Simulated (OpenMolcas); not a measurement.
# Tc²⁺ among point charges: CASSCF and CASPT2 levels and susceptibility

How does a field of 6 point charges split the states of Tc²⁺, and what χT follows?

The numbers are computed with OpenMolcas 26.06 (state-averaged CASSCF and CASPT2, spin-orbit coupling by RASSI with atomic mean-field integrals), except any that are marked as measured or tabulated.

### Step 1. Starting point

* Species: Tc²⁺ (technetium, Z = 43, 41 electrons)
* Basis: ANO-RCC-VTZP [7s6p4d2f1g], 68 functions
* Scalar Hamiltonian: DKH2, point nucleus
* Inactive shells: 1s 2s 2p 3s 3p 3d 4s 4p
* Active space: 5 electrons in 5 orbitals (4d)
* Some configurations of this space: 4d5
* Orbitals: optimised for each spin and parity, averaged over all roots

The outer shells:

4d5
```
4d [↑ ][↑ ][↑ ][↑ ][↑ ]
```

The ion sits among 6 point charges of -1 e arranged as an octahedron (Oh), 2.05 Å from the ion.

Each step is its own input file, run in one work folder so that later steps find the files of earlier ones. Labels, J, g values, rates, χT and fits are worked out afterwards by a script from the matrices that RASSI stores. The input lists half of the charges; inversion (Group=XYZ) makes the rest.

### Step 2. Basis and integrals

File a.inp:

```
&GATEWAY
Coord
1

Tc 0.0 0.0 0.0
Basis=ANO-RCC-VTZP
Group=XYZ
NoMove
AngMom=0.0 0.0 0.0
AMFI
XField
3 Angstrom 0
2.050000 0.000000 0.000000 -1.000000
0.000000 2.050000 0.000000 -1.000000
0.000000 0.000000 2.050000 -1.000000
&SEWARD
```

Run with:

```bash
$ OMP_NUM_THREADS=1 MOLCAS_MEM=1689 MOLCAS_PROJECT=a pymolcas a.inp > a.log
```

What it wrote:

```text
Basis set label: TC.ANO-RCC...7S6P4D2F1G.

      Electronic valence basis set:
      ------------------
      Associated Effective Charge  43.000000 au
      Associated Actual Charge     43.000000 au
      Nuclear Model: Point charge

      Shell  nPrim  nBasis  Cartesian Spherical Contaminant
         s      21       7        X
         p      18       6        X
         d      13       4                 X
         f       6       2                 X
         g       4       1                 X
                  Relativistic Douglas-Kroll-Hess integrals:
                    - DKH order of Hamiltonian: 2
                    - DKH order of Properties : 0
                  Atomic mean-field integrals
```

### Step 3. CASSCF: sextets of even parity, 1 root

File a.inp:

```
&RASSCF
FileOrb=start.orb
Symmetry=1
Spin=6
nActEl=5 0 0
Inactive=9 9
Ras2=5 0
CIRoot=1 1 1
SDav=1
CIMx=300
Iter=120 100
PrWF=0.3
OrbListing=Nothing
MaxOrb=0
>>> COPY $Project.JobIph JOB001
```

Run with:

```bash
$ OMP_NUM_THREADS=1 MOLCAS_MEM=1689 MOLCAS_PROJECT=a pymolcas a.inp > a.log
```

start.orb holds the contracted functions of the basis, ordered by shell, or the orbitals of the step before.

What it wrote, cut to the lines that bear on the results:

```text
[...]
      Number of active orbitals                  5
[...]
      Spin quantum number                      2.5
[...]
      Active orbitals                            5   0
[...]
      Number of CSFs                             1
      Number of root(s) required                 1
[...]
      Convergence after  8 iterations
[...]
      Natural orbitals and occupation numbers for root  1
      sym 1:   1.000000   1.000000   1.000000   1.000000   1.000000
::    RASSCF root number  1 Total energy:  -4284.86684886
```

### Step 4. Reference wave functions, quartets of even parity, 24 roots

File a.inp:

```
&RASSCF
FileOrb=start.orb
Symmetry=1
Spin=4
nActEl=5 0 0
Inactive=9 9
Ras2=5 0
CIRoot=24 24 1
SDav=24
CIMx=300
Iter=120 100
PrWF=0.3
OrbListing=Nothing
MaxOrb=0
>>> COPY $Project.JobIph JOB002
```

What it wrote, cut to the lines that bear on the results:

```text
[...]
      Number of active orbitals                  5
[...]
      Spin quantum number                      1.5
[...]
      Active orbitals                            5   0
[...]
      Number of CSFs                            24
      Number of root(s) required                24
[...]
      Convergence after  7 iterations
[...]
      Natural orbitals and occupation numbers for root  1
      sym 1:   1.914001   1.006775   0.989043   1.004425   0.085756
      Natural orbitals and occupation numbers for root  2
      sym 1:   1.016130   1.729676   0.257777   1.189066   0.807351
      Natural orbitals and occupation numbers for root  3
      sym 1:   1.015910   1.188938   0.257611   1.730024   0.807517
::    RASSCF root number  1 Total energy:  -4284.77851478
::    RASSCF root number  2 Total energy:  -4284.77851478
::    RASSCF root number  3 Total energy:  -4284.77851478
[...]
::    RASSCF root number 21 Total energy:  -4284.67924218
::    RASSCF root number 22 Total energy:  -4284.66897541
::    RASSCF root number 23 Total energy:  -4284.66897541
::    RASSCF root number 24 Total energy:  -4284.66897541
```

### Step 5. CASSCF: doublets of even parity, 75 roots

File a.inp:

```
&RASSCF
FileOrb=start.orb
Symmetry=1
Spin=2
nActEl=5 0 0
Inactive=9 9
Ras2=5 0
CIRoot=75 75 1
SDav=75
CIMx=300
Iter=120 100
PrWF=0.3
OrbListing=Nothing
MaxOrb=0
>>> COPY $Project.JobIph JOB003
```

What it wrote, cut to the lines that bear on the results:

```text
[...]
      Number of active orbitals                  5
[...]
      Spin quantum number                      0.5
[...]
      Active orbitals                            5   0
[...]
      Number of CSFs                            75
      Number of root(s) required                75
[...]
      Convergence after  7 iterations
[...]
      Natural orbitals and occupation numbers for root  1
      sym 1:   1.876741   1.032261   0.125582   1.891963   0.073452
      Natural orbitals and occupation numbers for root  2
      sym 1:   0.073452   1.032271   1.891959   1.876731   0.125588
      Natural orbitals and occupation numbers for root  3
      sym 1:   0.057703   1.844894   1.079334   1.844891   0.173178
::    RASSCF root number  1 Total energy:  -4284.74639035
::    RASSCF root number  2 Total energy:  -4284.74639035
::    RASSCF root number  3 Total energy:  -4284.74639035
[...]
::    RASSCF root number 27 Total energy:  -4284.67664014
::    RASSCF root number 28 Total energy:  -4284.67630283
::    RASSCF root number 29 Total energy:  -4284.67539975
::    RASSCF root number 30 Total energy:  -4284.67539975
```

### Step 6. State interaction with spin-orbit coupling

File a.inp:

```
&RASSI
NrOfJobIphs=3 1 24 75
1
1 2 3 4 5 6 7 8 9 10 11 12 13 14 15 16 17 18 19 20 21 22 23 24
1 2 3 4 5 6 7 8 9 10 11 12 13 14 15 16 17 18 19 20 21 22 23 24 25 26 27
28 29 30 31 32 33 34 35 36 37 38 39 40 41 42 43 44 45 46 47 48 49 50 51
52 53 54 55 56 57 58 59 60 61 62 63 64 65 66 67 68 69 70 71 72 73 74 75
IphNames
JOB001
JOB002
JOB003
EJob
SpinOrbit
DIPRint=1.0
SOCoupling=1000.0
Subsets=2
Property=9
'ANGMOM' 1 'ANGMOM' 2 'ANGMOM' 3 'MLTPL  1' 1 'MLTPL  1' 2 'MLTPL  1' 3
'AMFI' 1 'AMFI' 2 'AMFI' 3
SOProperty=3
'ANGMOM' 1 'ANGMOM' 2 'ANGMOM' 3
```

Run with:

```bash
$ OMP_NUM_THREADS=1 MOLCAS_MEM=1689 MOLCAS_PROJECT=a pymolcas a.inp > a.log
```

What it wrote, cut to the lines that bear on the results:

```text
SPIN-FREE ENERGIES:
  (Shifted by EMIN (a.u.) =      -4284.8668488648)
 SF State       Relative EMIN(au)   Rel lowest level(eV)    D:o, cm**(-1)      L_eff
     1             0.0000000000        0.0000000000              0.0000         0.0
     2             0.0883340830        2.4036928511          19387.0903         3.2
     3             0.0883340830        2.4036928511          19387.0903         3.2
     4             0.0883340830        2.4036928511          19387.0903         3.2
     5             0.1023563753        2.7852588625          22464.6277         3.9
     6             0.1023563753        2.7852588625          22464.6277         3.9
     7             0.1023563753        2.7852588625          22464.6277         3.9
     8             0.1095735635        2.9816485575          24048.6174         4.0
     9             0.1095735635        2.9816485575          24048.6174         4.0
    10             0.1108600036        3.0166543761          24330.9584         4.0
[...]
Eigenvalues of complex Hamiltonian:
   -----------------------------------
  (Shifted by EMIN (a.u.) =      -4284.8668488648)
 SO State       Relative EMIN(au)   Rel lowest level(eV)    D:o, cm**(-1)     J-value
     1            -0.0006384764        0.0000000000              0.0000         2.0
     2            -0.0006384764        0.0000000000              0.0000         2.0
     3            -0.0006380323        0.0000120866              0.0975         2.0
     4            -0.0006380323        0.0000120866              0.0975         1.6
     5            -0.0006380323        0.0000120866              0.0975         1.9
     6            -0.0006380323        0.0000120866              0.0975         2.3
     7             0.0862178312        2.3634805340          19062.7561         3.1
     8             0.0862178312        2.3634805340          19062.7561         3.1
     9             0.0870951937        2.3873547854          19255.3149         3.1
    10             0.0870951937        2.3873547853          19255.3149         3.1
    11             0.0870951937        2.3873547855          19255.3149         3.2
[...]
```

These steps took 25 s in all on 1 thread of Arm Neoverse V1, shared host.

Spin-free states, with their symmetry labels:

```
state  degeneracy  E (cm-1)  free-ion L (%)
  6A1           1         0         S (100)
  4T1           3     19387          G (65)
  4T2           3     22465          G (88)
   4E           2     24049          G (99)
  4A1           1     24331         G (100)
  2T2           3     26438          I (43)
  4T2           3     27747          D (84)
   4E           2     30004          D (99)
  2A2           1     30107          I (67)
  2T1           3     30730          I (72)
  2T2           3     31376          I (68)
  4T1           3     32140          P (64)
   2E           2     32467          I (72)
  2A1           1     34491          I (99)
  2T2           3     36280          I (52)
   2E           2     36415          D (56)
  2T1           3     37239          F (49)
  2T2           3     40005          G (46)
  4T1           3     40284          F (91)
  4A2           1     41175         F (100)
  2T1           3     41746          H (73)
  2A1           1     41820          G (97)
   2E           2     42018          G (73)
  2A2           1     42355          F (71)
```

With spin-orbit coupling:

```json
{"E (cm-1)": "0.0", "Degeneracy": "2", "Label": "Γ7", "2S+1": "6", "g": "3.33 3.33 3.33"}
{"E (cm-1)": "0.1", "Degeneracy": "4", "Label": "Γ8", "2S+1": "6", "g": ""}
{"E (cm-1)": "19063", "Degeneracy": "2", "Label": "Γ7", "2S+1": "4", "g": "2.35 2.35 2.35"}
{"E (cm-1)": "19255", "Degeneracy": "4", "Label": "Γ8", "2S+1": "4", "g": ""}
{"E (cm-1)": "19400", "Degeneracy": "4", "Label": "Γ8", "2S+1": "4", "g": ""}
{"E (cm-1)": "19565", "Degeneracy": "2", "Label": "Γ6", "2S+1": "4", "g": "2.87 2.87 2.87"}
{"E (cm-1)": "22060", "Degeneracy": "2", "Label": "Γ7", "2S+1": "4", "g": "1.85 1.85 1.85"}
{"E (cm-1)": "22282", "Degeneracy": "4", "Label": "Γ8", "2S+1": "4", "g": ""}
{"E (cm-1)": "22635", "Degeneracy": "2", "Label": "Γ6", "2S+1": "4", "g": "3.91 3.91 3.91"}
{"E (cm-1)": "22668", "Degeneracy": "4", "Label": "Γ8", "2S+1": "4", "g": ""}
{"E (cm-1)": "23993", "Degeneracy": "2", "Label": "Γ7", "2S+1": "4", "g": "2.18 2.18 2.18"}
{"E (cm-1)": "24014", "Degeneracy": "4", "Label": "Γ8", "2S+1": "4", "g": ""}
{"E (cm-1)": "24087", "Degeneracy": "2", "Label": "Γ6", "2S+1": "4", "g": "1.46 1.46 1.46"}
{"E (cm-1)": "24310", "Degeneracy": "4", "Label": "Γ8", "2S+1": "4", "g": ""}
{"E (cm-1)": "25822", "Degeneracy": "2", "Label": "Γ7", "2S+1": "2", "g": "2.69 2.69 2.69"}
{"E (cm-1)": "26885", "Degeneracy": "4", "Label": "Γ8", "2S+1": "2", "g": ""}
{"E (cm-1)": "27223", "Degeneracy": "4", "Label": "Γ8", "2S+1": "4", "g": ""}
{"E (cm-1)": "27358", "Degeneracy": "2", "Label": "Γ6", "2S+1": "4", "g": "2.04 2.04 2.04"}
{"E (cm-1)": "28042", "Degeneracy": "4", "Label": "Γ8", "2S+1": "4", "g": ""}
{"E (cm-1)": "28227", "Degeneracy": "2", "Label": "Γ7", "2S+1": "4", "g": "3.66 3.66 3.66"}
{"E (cm-1)": "29731", "Degeneracy": "2", "Label": "Γ7", "2S+1": "4", "g": "1.94 1.94 1.94"}
{"E (cm-1)": "29798", "Degeneracy": "4", "Label": "Γ8", "2S+1": "4", "g": ""}
{"E (cm-1)": "29987", "Degeneracy": "2", "Label": "Γ6", "2S+1": "4", "g": "1.45 1.45 1.45"}
{"E (cm-1)": "30498", "Degeneracy": "2", "Label": "Γ7", "2S+1": "2", "g": "3.22 3.22 3.22"}
```

The table of states holds 24 of 43 computed; the rest, higher up, is left out. Principal g values are given for doublets only; a zero marks a field direction without first-order Zeeman splitting.

Powder χT (cm³ K/mol): 4.38 at 2 K, 4.38 at 5 K, 4.38 at 10 K, 4.38 at 20 K, 4.38 at 50 K, 4.38 at 100 K, 4.38 at 150 K, 4.38 at 200 K, 4.38 at 250 K, 4.38 at 300 K.

A ligand-field fit to the states below 45000 cm-1 gives 10Dq = 6841 cm-1, B = 804 cm-1 and C = 3175 cm-1 (C/B = 3.95), with a deviation of 212 cm-1.

[end of part 1 of 2]
